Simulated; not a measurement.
**C4H13FO5W: a spread of methods and bases**

How do the results and run time of C4H13FO5W respond when the settings are drawn wide?

The runs use an electronic-structure code, Gaussian basis; the settings change from run to run.

### Step 1. The geometry

The structure was relaxed beforehand with PBE0-D4 in a triple-zeta def2 set. W takes a core potential in def2 sets; no spin-orbit term is included.

SMILES `C[O][W]([OH])([F])([O]C)([O]C)[O]C`, 24 atoms, charge 0, spin multiplicity 1.

Atoms are counted from 1 here; the program's logs count them from 0.

Bond lengths: C1–O2 1.392 Å, C1–H12 1.095 Å, C1–H13 1.093 Å, C1–H14 1.094 Å, O2–W3 1.856 Å, W3–O4 1.922 Å, W3–F5 1.923 Å, W3–O6 1.899 Å, W3–O8 1.893 Å, W3–O10 1.860 Å, O4–H15 0.958 Å, O6–C7 1.389 Å, C7–H16 1.095 Å, C7–H17 1.093 Å, C7–H18 1.100 Å, O8–C9 1.393 Å, C9–H19 1.094 Å, C9–H20 1.093 Å and more. Angles: O2–C1–H12 109.5°, O2–C1–H13 109.5°, O2–C1–H14 109.7°, H12–C1–H13 109.7°, H12–C1–H14 109.3°, H13–C1–H14 109.1°, C1–O2–W3 140.0°, O2–W3–O4 97.9°, O2–W3–F5 171.2°, O2–W3–O6 95.9°, O2–W3–O8 86.9°, O2–W3–O10 96.0°, O4–W3–F5 90.9°, O4–W3–O6 85.7°, O4–W3–O8 173.8°, O4–W3–O10 84.3°, F5–W3–O6 84.1°, F5–W3–O8 84.2° and more.

### Step 2. RPBE/def2-mTZVP

Set apart from the defaults: finite nuclei.

File in.yaml:

```yaml
crystal:
  periodic: [false, false, false]
  atoms:
    - {symbol: C, position_ang: [1.237614, -2.791124, -0.384954]}
    - {symbol: O, position_ang: [0.473569, -1.735271, -0.875327]}
    - {symbol: W, position_ang: [-0.044690, -0.016922, -0.404054]}
    - {symbol: O, position_ang: [-1.600957, 0.106034, -1.524714]}
    - {symbol: F, position_ang: [-0.357179, 1.754114, 0.277257]}
    - {symbol: O, position_ang: [-1.249769, -0.544344, 0.965486]}
    - {symbol: C, position_ang: [-2.424002, 0.002542, 1.467955]}
    - {symbol: O, position_ang: [1.378611, -0.039368, 0.844088]}
    - {symbol: C, position_ang: [1.545405, 0.512780, 2.112509]}
    - {symbol: O, position_ang: [0.813523, 0.837724, -1.816309]}
    - {symbol: C, position_ang: [0.527820, 1.974501, -2.574127]}
    - {symbol: H, position_ang: [1.939212, -2.416722, 0.368461]}
    - {symbol: H, position_ang: [1.791073, -3.253334, -1.206043]}
    - {symbol: H, position_ang: [0.582854, -3.539811, 0.071133]}
    - {symbol: H, position_ang: [-2.482771, -0.068949, -1.192351]}
    - {symbol: H, position_ang: [-2.325483, 1.087074, 1.583879]}
    - {symbol: H, position_ang: [-2.647577, -0.447384, 2.438966]}
    - {symbol: H, position_ang: [-3.275711, -0.203998, 0.803370]}
    - {symbol: H, position_ang: [1.356971, 1.590538, 2.086756]}
    - {symbol: H, position_ang: [2.565631, 0.329046, 2.459110]}
    - {symbol: H, position_ang: [0.841371, 0.052245, 2.816205]}
    - {symbol: H, position_ang: [1.324765, 2.123561, -3.305897]}
    - {symbol: H, position_ang: [-0.427541, 1.837582, -3.090732]}
    - {symbol: H, position_ang: [0.457269, 2.849478, -1.920649]}
basis:
  gaussian: {orbitals: def2-mTZVP, nuclear_model: gaussian}
hamiltonian: {xc: {name: RPBE}}
```

The run is started by

```sh
> dft run in.yaml --threads 4 --pin off --events-out ev --progress --plain --max-ram 66560MiB --backend cpu
```

Standard output:

```text
Functional definition: RPBE
  name "RPBE"
  cite "Hammer, Hansen & Nørskov, Phys. Rev. B 59, 7413 (1999) doi:10.1103/PhysRevB.59.7413"
  cite "Perdew, Burke & Ernzerhof, Phys. Rev. Lett. 77, 3865 (1996) doi:10.1103/PhysRevLett.77.3865"
  parameter kappa = 0.804
  parameter beta = 0.06672455060314922
  exchange = rpbe_x(kappa = kappa, mu = beta*pi^2/3)
  correlation = pbe_c(beta = beta)
2553 factors; their error is unknown
mean field evaluation 1: about -19112.2426 eV, gradient 1.4e2 eV
mean field evaluation 2: about -18856.9222 eV, gradient 3.8e2 eV
mean field evaluation 4: about -19143.5397 eV, gradient 5.9e1 eV
mean field evaluation 8: about -19150.0955 eV, gradient 1.7e0 eV
mean field evaluation 16: about -19149.9705 eV, gradient 2.9e-2 eV
mean field -19149.97053166 eV, -703.7484367224 hartree, gradient 5.3e-5 eV, S^2 0.000000; 0 other end points of the search recorded, 0 dependent functions left out
reference -19149.97060272 eV, -703.7484393337 hartree; 50, 50 occupied and 240, 240 virtual orbitals, 2553 factors
Total energy: -19149.97060272 eV, -703.7484393337 hartree
```

It took 13 s on 4 threads, shared host; peak memory 0.66 GiB.

### Step 3. r2SCAN50/def2-TZVP

Set apart from the defaults: unrestricted orbitals, atoms shaken by 0.08 Å, D4 dispersion.

File in.yaml:

```yaml
crystal:
  periodic: [false, false, false]
  atoms:
    - {symbol: C, position_ang: [1.166596, -2.852205, -0.425462]}
    - {symbol: O, position_ang: [0.477775, -1.742892, -1.039296]}
    - {symbol: W, position_ang: [0.000364, -0.057097, -0.301154]}
    - {symbol: O, position_ang: [-1.755212, 0.134788, -1.450183]}
    - {symbol: F, position_ang: [-0.246061, 1.746915, 0.431921]}
    - {symbol: O, position_ang: [-1.251131, -0.405252, 0.990788]}
    - {symbol: C, position_ang: [-2.319268, -0.010850, 1.502458]}
    - {symbol: O, position_ang: [1.370606, -0.080976, 0.881652]}
    - {symbol: C, position_ang: [1.592939, 0.558956, 2.180185]}
    - {symbol: O, position_ang: [0.753415, 0.868222, -1.820681]}
    - {symbol: C, position_ang: [0.452745, 2.025673, -2.560817]}
    - {symbol: H, position_ang: [1.830884, -2.430397, 0.394243]}
    - {symbol: H, position_ang: [1.792404, -3.253996, -1.214486]}
    - {symbol: H, position_ang: [0.861050, -3.752702, 0.137891]}
    - {symbol: H, position_ang: [-2.445938, 0.009889, -1.193365]}
    - {symbol: H, position_ang: [-2.326193, 0.997600, 1.641016]}
    - {symbol: H, position_ang: [-2.680546, -0.417931, 2.426401]}
    - {symbol: H, position_ang: [-3.325374, -0.192477, 0.898964]}
    - {symbol: H, position_ang: [1.475462, 1.509248, 1.995108]}
    - {symbol: H, position_ang: [2.611102, 0.311200, 2.473593]}
    - {symbol: H, position_ang: [0.701627, -0.003641, 2.686787]}
    - {symbol: H, position_ang: [1.284543, 2.195890, -3.276089]}
    - {symbol: H, position_ang: [-0.383657, 1.822053, -3.095578]}
    - {symbol: H, position_ang: [0.529473, 2.904319, -1.962873]}
basis:
  gaussian: {orbitals: def2-TZVP}
magnetization: {spin_polarized: true, initial_magnetization: 0}
hamiltonian: {xc: {name: r2SCAN50}, dispersion: d4}
```

The run is started by

```sh
> dft run in.yaml --threads 4 --pin off --events-out ev --progress --plain --max-ram 66560MiB --backend cuda --devices 0, --max-vram 37GiB
```

Standard output, shortened:

```text
Functional definition: r2SCAN50
  name "r2SCAN50"
  cite "Bursch, Neugebauer, Ehlert & Grimme, J. Chem. Phys. 156, 134105 (2022) doi:10.1063/5.0086040"
  cite "Furness, Kaplan, Ning, Perdew & Sun, J. Phys. Chem. Lett. 11, 8208 (2020) doi:10.1021/acs.jpclett.0c02405"
  cite "Furness, Kaplan, Ning, Perdew & Sun, J. Phys. Chem. Lett. 11, 9248 (2020) doi:10.1021/acs.jpclett.0c03077"
  parent r2scan
[...]
2979 factors; their error is unknown
[...]
mean field -19129.41453211 eV, -702.9930176720 hartree, gradient 8.6e-5 eV, S^2 0.000000; 0 other end points of the search recorded, 0 dependent functions left out
reference -19129.41454461 eV, -702.9930181316 hartree; 50, 50 occupied and 378, 378 virtual orbitals, 2979 factors
Total energy: -19129.65036304 eV, -703.0016842991 hartree
```

It took 21 s on 1 × H100 (card shared with other runs) with 4 threads, shared host; peak host memory 1.2 GiB.

⟨S²⟩ 0.000.

### Step 4. B3LYP5/def2-TZVPD

File in.yaml:

```yaml
crystal:
  periodic: [false, false, false]
  atoms:
    - {symbol: C, position_ang: [1.237614, -2.791124, -0.384954]}
    - {symbol: O, position_ang: [0.473569, -1.735271, -0.875327]}
    - {symbol: W, position_ang: [-0.044690, -0.016922, -0.404054]}
    - {symbol: O, position_ang: [-1.600957, 0.106034, -1.524714]}
    - {symbol: F, position_ang: [-0.357179, 1.754114, 0.277257]}
    - {symbol: O, position_ang: [-1.249769, -0.544344, 0.965486]}
    - {symbol: C, position_ang: [-2.424002, 0.002542, 1.467955]}
    - {symbol: O, position_ang: [1.378611, -0.039368, 0.844088]}
    - {symbol: C, position_ang: [1.545405, 0.512780, 2.112509]}
    - {symbol: O, position_ang: [0.813523, 0.837724, -1.816309]}
    - {symbol: C, position_ang: [0.527820, 1.974501, -2.574127]}
    - {symbol: H, position_ang: [1.939212, -2.416722, 0.368461]}
    - {symbol: H, position_ang: [1.791073, -3.253334, -1.206043]}
    - {symbol: H, position_ang: [0.582854, -3.539811, 0.071133]}
    - {symbol: H, position_ang: [-2.482771, -0.068949, -1.192351]}
    - {symbol: H, position_ang: [-2.325483, 1.087074, 1.583879]}
    - {symbol: H, position_ang: [-2.647577, -0.447384, 2.438966]}
    - {symbol: H, position_ang: [-3.275711, -0.203998, 0.803370]}
    - {symbol: H, position_ang: [1.356971, 1.590538, 2.086756]}
    - {symbol: H, position_ang: [2.565631, 0.329046, 2.459110]}
    - {symbol: H, position_ang: [0.841371, 0.052245, 2.816205]}
    - {symbol: H, position_ang: [1.324765, 2.123561, -3.305897]}
    - {symbol: H, position_ang: [-0.427541, 1.837582, -3.090732]}
    - {symbol: H, position_ang: [0.457269, 2.849478, -1.920649]}
basis:
  gaussian: {orbitals: def2-TZVPD}
hamiltonian: {xc: {name: B3LYP5}}
output: {forces: true}
```

Same command.

Standard output, shortened:

```text
Functional definition: B3LYP5
  name "B3LYP5"
  cite "Stephens, Devlin, Chabalowski & Frisch, J. Phys. Chem. 98, 11623 (1994) doi:10.1021/j100096a001"
  cite "Becke, Phys. Rev. A 38, 3098 (1988) doi:10.1103/PhysRevA.38.3098"
  cite "Lee, Yang & Parr, Phys. Rev. B 37, 785 (1988) doi:10.1103/PhysRevB.37.785"
  cite "Vosko, Wilk & Nusair, Can. J. Phys. 58, 1200 (1980) doi:10.1139/p80-159"
[...]
2882 factors; their error is unknown
[...]
mean field -19141.89652716 eV, -703.4517225295 hartree, gradient 1.8e-5 eV, S^2 0.000000; 0 other end points of the search recorded, 0 dependent functions left out
[...]
reference -19141.89696404 eV, -703.4517385848 hartree; 50, 50 occupied and 498, 498 virtual orbitals, 2882 factors
Total energy: -19141.89696404 eV, -703.4517385848 hartree
Atom 0 at     1.237614    -2.791124    -0.384954 Å, force     0.206311    -0.323726     0.101225 eV/Å
[...]
Atom 14 at    -2.482771    -0.068949    -1.192351 Å, force    -0.178663    -0.023787    -0.003217 eV/Å
Atom 15 at    -2.325483     1.087074     1.583879 Å, force    -0.021494    -0.024088     0.012783 eV/Å
Atom 16 at    -2.647577    -0.447384     2.438966 Å, force    -0.012479     0.011009    -0.004079 eV/Å
Atom 17 at    -3.275711    -0.203998     0.803370 Å, force     0.002274     0.006318     0.013329 eV/Å
Atom 18 at     1.356971     1.590538     2.086756 Å, force     0.018179    -0.016598     0.020938 eV/Å
Atom 19 at     2.565631     0.329046     2.459110 Å, force    -0.011764     0.009832     0.011535 eV/Å
Atom 20 at     0.841371     0.052245     2.816205 Å, force     0.023136     0.013064     0.007652 eV/Å
Atom 21 at     1.324765     2.123561    -3.305897 Å, force    -0.015831     0.013448     0.001130 eV/Å
Atom 22 at    -0.427541     1.837582    -3.090732 Å, force     0.026380     0.023761    -0.010045 eV/Å
Atom 23 at     0.457269     2.849478    -1.920649 Å, force     0.005421     0.001189    -0.030176 eV/Å
Dipole moment:    -0.086518    -0.230122     0.233531 e Å
```

Wall time 20 s (1 × H100 (card shared with other runs) with 4 threads, shared host); peak host memory 1.3 GiB.

Largest force 0.482 eV/Å, dipole 1.63 D.

### Step 5. SVWN5/def2-SVPD

This run has relativity set to none, the search for lower states set to light.

in.yaml, as its differences from that of step 4:

```diff
@@ -28,4 +28,5 @@
 basis:
-  gaussian: {orbitals: def2-TZVPD}
-hamiltonian: {xc: {name: B3LYP5}}
+  gaussian: {orbitals: def2-SVPD}
+hamiltonian: {xc: {name: SVWN5}, pseudopotentials: {relativity: none}}
+scf: {lower_state_search: light}
 output: {forces: true}
```

The command is unchanged.

Standard output, shortened:

```text
Functional definition: SVWN5
  name "SVWN5"
  cite "Dirac, Proc. Camb. Phil. Soc. 26, 376 (1930) doi:10.1017/S0305004100016108"
  cite "Slater, Phys. Rev. 81, 385 (1951) doi:10.1103/PhysRev.81.385"
  cite "Vosko, Wilk & Nusair, Can. J. Phys. 58, 1200 (1980) doi:10.1139/p80-159"
[...]
2934 factors; their error is unknown
[...]
mean field -18999.33378104 eV, -698.2126382424 hartree, gradient 4.9e-5 eV, S^2 0.000000; 0 other end points of the search recorded, 0 dependent functions left out
[...]
reference -18999.33384369 eV, -698.2126405445 hartree; 50, 50 occupied and 307, 307 virtual orbitals, 2934 factors
Total energy: -18999.33384369 eV, -698.2126405445 hartree
Atom 0 at     1.237614    -2.791124    -0.384954 Å, force    -0.580899     0.666563    -0.419538 eV/Å
Atom 1 at     0.473569    -1.735271    -0.875327 Å, force     0.369213    -0.608357     0.125572 eV/Å
[...]
Atom 14 at    -2.482771    -0.068949    -1.192351 Å, force    -0.776053    -0.125089     0.230169 eV/Å
Atom 15 at    -2.325483     1.087074     1.583879 Å, force     0.111571     0.632484     0.028230 eV/Å
Atom 16 at    -2.647577    -0.447384     2.438966 Å, force    -0.148199    -0.224782     0.516997 eV/Å
Atom 17 at    -3.275711    -0.203998     0.803370 Å, force    -0.434709    -0.103101    -0.379335 eV/Å
Atom 18 at     1.356971     1.590538     2.086756 Å, force    -0.146814     0.601653    -0.058899 eV/Å
Atom 19 at     2.565631     0.329046     2.459110 Å, force     0.523957    -0.081305     0.216032 eV/Å
Atom 20 at     0.841371     0.052245     2.816205 Å, force    -0.404692    -0.245947     0.354439 eV/Å
Atom 21 at     1.324765     2.123561    -3.305897 Å, force     0.412320     0.102884    -0.401666 eV/Å
Atom 22 at    -0.427541     1.837582    -3.090732 Å, force    -0.561717    -0.107224    -0.253004 eV/Å
Atom 23 at     0.457269     2.849478    -1.920649 Å, force    -0.061522     0.470818     0.402407 eV/Å
Dipole moment:    -0.095020    -0.222903     0.258002 e Å
```

Run time: 12 s. Hardware: 1 × H100 (card shared with other runs) with 4 threads, shared host; peak host memory 0.92 GiB.

Largest force 0.979 eV/Å, dipole 1.70 D.

### Step 6. SVWN5/x2c-TZVPPall

Set apart from the defaults: atoms shaken by 0.08 Å, a point charge of 1.00 e beside it, relativity set to scalar.

File in.yaml:

```yaml
crystal:
  periodic: [false, false, false]
  atoms:
    - {symbol: C, position_ang: [1.129719, -2.852162, -0.407038]}
    - {symbol: O, position_ang: [0.502359, -1.746334, -0.773704]}
    - {symbol: W, position_ang: [0.017926, -0.075819, -0.338789]}
    - {symbol: O, position_ang: [-1.554093, 0.064059, -1.480294]}
    - {symbol: F, position_ang: [-0.295330, 1.810115, 0.221077]}
    - {symbol: O, position_ang: [-1.159133, -0.506317, 0.862897]}
    - {symbol: C, position_ang: [-2.289655, 0.019552, 1.561934]}
    - {symbol: O, position_ang: [1.353939, 0.010934, 0.896991]}
    - {symbol: C, position_ang: [1.625443, 0.435297, 2.193754]}
    - {symbol: O, position_ang: [0.636414, 0.856838, -1.841946]}
    - {symbol: C, position_ang: [0.512397, 1.993820, -2.604030]}
    - {symbol: H, position_ang: [1.813298, -2.393047, 0.274045]}
    - {symbol: H, position_ang: [1.794320, -3.264625, -1.074284]}
    - {symbol: H, position_ang: [0.475469, -3.507199, 0.262883]}
    - {symbol: H, position_ang: [-2.346967, -0.114117, -1.171993]}
    - {symbol: H, position_ang: [-2.319160, 1.087086, 1.460398]}
    - {symbol: H, position_ang: [-2.641788, -0.486414, 2.436116]}
    - {symbol: H, position_ang: [-3.157343, -0.254393, 0.903140]}
    - {symbol: H, position_ang: [1.364560, 1.547573, 2.057035]}
    - {symbol: H, position_ang: [2.613339, 0.329521, 2.516727]}
    - {symbol: H, position_ang: [0.844751, 0.012281, 2.783845]}
    - {symbol: H, position_ang: [1.175838, 2.119339, -3.285777]}
    - {symbol: H, position_ang: [-0.465718, 1.854209, -2.964785]}
    - {symbol: H, position_ang: [0.437269, 2.915223, -1.895349]}
basis:
  gaussian: {orbitals: x2c-TZVPPall, point_charges: [{charge: 1.00, position_ang: [5.433, -0.161, -0.478]}]}
hamiltonian: {xc: {name: SVWN5}, pseudopotentials: {relativity: scalar}}
output: {forces: true}
```

Same command.

Standard output, shortened:

```text
Functional definition: SVWN5
  name "SVWN5"
  cite "Dirac, Proc. Camb. Phil. Soc. 26, 376 (1930) doi:10.1017/S0305004100016108"
  cite "Slater, Phys. Rev. 81, 385 (1951) doi:10.1103/PhysRev.81.385"
  cite "Vosko, Wilk & Nusair, Can. J. Phys. 58, 1200 (1980) doi:10.1139/p80-159"
[...]
3189 factors; their error is unknown
[...]
mean field -456268.88187780 eV, -16767.5721388531 hartree, gradient 4.7e-5 eV, S^2 0.000000; 0 other end points of the search recorded, 0 dependent functions left out
[...]
reference -456268.88194955 eV, -16767.5721414899 hartree; 80, 80 occupied and 509, 509 virtual orbitals, 3189 factors
Total energy: -456268.88194955 eV, -16767.5721414899 hartree
Relativity: scalar
Atom 0 at     1.129719    -2.852162    -0.407038 Å, force    -0.974961    -0.051689     3.841084 eV/Å
[...]
Atom 14 at    -2.346967    -0.114117    -1.171993 Å, force    -6.577558    -1.508082     2.580170 eV/Å
Atom 15 at    -2.319160     1.087086     1.460398 Å, force     0.528990     1.040850     0.718787 eV/Å
Atom 16 at    -2.641788    -0.486414     2.436116 Å, force     0.838477    -0.242101     1.358250 eV/Å
Atom 17 at    -3.157343    -0.254393     0.903140 Å, force     0.124992     0.079655    -0.075662 eV/Å
Atom 18 at     1.364560     1.547573     2.057035 Å, force     0.460966    -0.782471     0.967575 eV/Å
Atom 19 at     2.613339     0.329521     2.516727 Å, force     1.801741    -0.595451     0.609467 eV/Å
Atom 20 at     0.844751     0.012281     2.783845 Å, force    -0.441935    -0.559292     1.337853 eV/Å
Atom 21 at     1.175838     2.119339    -3.285777 Å, force     4.768668     0.539411    -4.668208 eV/Å
Atom 22 at    -0.465718     1.854209    -2.964785 Å, force    -1.791149     0.423116    -1.367423 eV/Å
Atom 23 at     0.437269     2.915223    -1.895349 Å, force     0.269750    -1.072522    -0.858937 eV/Å
Dipole moment:    -0.528910    -0.458248     0.581330 e Å
```

It took 17 s on 1 × H100 (card shared with other runs) with 4 threads, shared host; peak host memory 1.2 GiB.

Largest force 8.375 eV/Å, dipole 4.37 D.

### Step 7. PBE-QIDH/def2-mTZVP

Options: charge -1, multiplicity 2, atoms shaken by 0.08 Å, relativity set to none.

File in.yaml:

```yaml
crystal:
  periodic: [false, false, false]
  atoms:
    - {symbol: C, position_ang: [1.261615, -2.803190, -0.343544]}
    - {symbol: O, position_ang: [0.504484, -1.772496, -0.966560]}
    - {symbol: W, position_ang: [-0.044958, -0.009290, -0.489259]}
    - {symbol: O, position_ang: [-1.554430, 0.110350, -1.621850]}
    - {symbol: F, position_ang: [-0.233377, 1.740260, 0.334079]}
    - {symbol: O, position_ang: [-1.085323, -0.540412, 1.107911]}
    - {symbol: C, position_ang: [-2.376824, -0.173092, 1.447847]}
    - {symbol: O, position_ang: [1.448043, -0.023076, 0.879448]}
    - {symbol: C, position_ang: [1.486657, 0.455008, 2.080796]}
    - {symbol: O, position_ang: [0.937190, 0.797360, -1.844860]}
    - {symbol: C, position_ang: [0.426452, 1.880266, -2.565005]}
    - {symbol: H, position_ang: [1.924012, -2.450704, 0.332441]}
    - {symbol: H, position_ang: [1.764037, -3.217659, -1.213374]}
    - {symbol: H, position_ang: [0.510529, -3.421670, 0.044635]}
    - {symbol: H, position_ang: [-2.504253, -0.100346, -1.292581]}
    - {symbol: H, position_ang: [-2.358002, 1.034861, 1.461483]}
    - {symbol: H, position_ang: [-2.556110, -0.408672, 2.375267]}
    - {symbol: H, position_ang: [-3.300622, -0.124335, 0.735189]}
    - {symbol: H, position_ang: [1.354032, 1.559366, 2.155867]}
    - {symbol: H, position_ang: [2.578646, 0.161987, 2.423552]}
    - {symbol: H, position_ang: [0.997719, -0.167939, 2.919122]}
    - {symbol: H, position_ang: [1.288174, 2.080825, -3.297658]}
    - {symbol: H, position_ang: [-0.437382, 1.837453, -3.104138]}
    - {symbol: H, position_ang: [0.373046, 2.802187, -2.022609]}
basis:
  gaussian: {orbitals: def2-mTZVP}
total_charge: -1
magnetization: {spin_polarized: true, initial_magnetization: 1}
hamiltonian: {xc: {name: PBE-QIDH}, pseudopotentials: {relativity: none}}
```

The run is started by

```sh
> dft run in.yaml --threads 4 --pin off --events-out ev --progress --plain --max-ram 66560MiB --backend cpu
```

Standard output, shortened:

```text
Functional definition: PBE-QIDH
  name "PBE-QIDH"
  cite "Brémond, Sancho-García, Pérez-Jiménez & Adamo, J. Chem. Phys. 141, 031101 (2014) doi:10.1063/1.4890314"
  cite "Perdew, Burke & Ernzerhof, Phys. Rev. Lett. 77, 3865 (1996) doi:10.1103/PhysRevLett.77.3865"
[...]
2788 factors; integrals over basis functions are off by at most 1.1e-3 eV
[...]
mean field -19095.05094542 eV, -701.7301791538 hartree, gradient 7.9e-6 eV, S^2 0.754100; 4 other end points of the search recorded, 0 dependent functions left out
10 core orbitals not correlated: weight in the atoms' cores, before any rotation towards them, 1.000 or more for the frozen orbitals, at most 0.000 for the correlated occupied ones
reference -19095.05096655 eV, -701.7301799302 hartree; 41, 40 occupied and 239, 240 virtual orbitals, 2788 factors
second order -65.56851843 eV of doubles, -0.00000000 eV of singles
Total energy: -19116.90713936 eV, -702.5333794663 hartree
```

Run time: 1.9 min. Hardware: 4 threads, shared host; peak memory 1.9 GiB.

⟨S²⟩ 0.754.

[end of part 1 of 2]

Hardware for the timed runs behind this: 4 threads (processor not recorded), plus one NVIDIA H100 GPU for 4 of the runs. Some GPUs were shared, and the program was a development build.
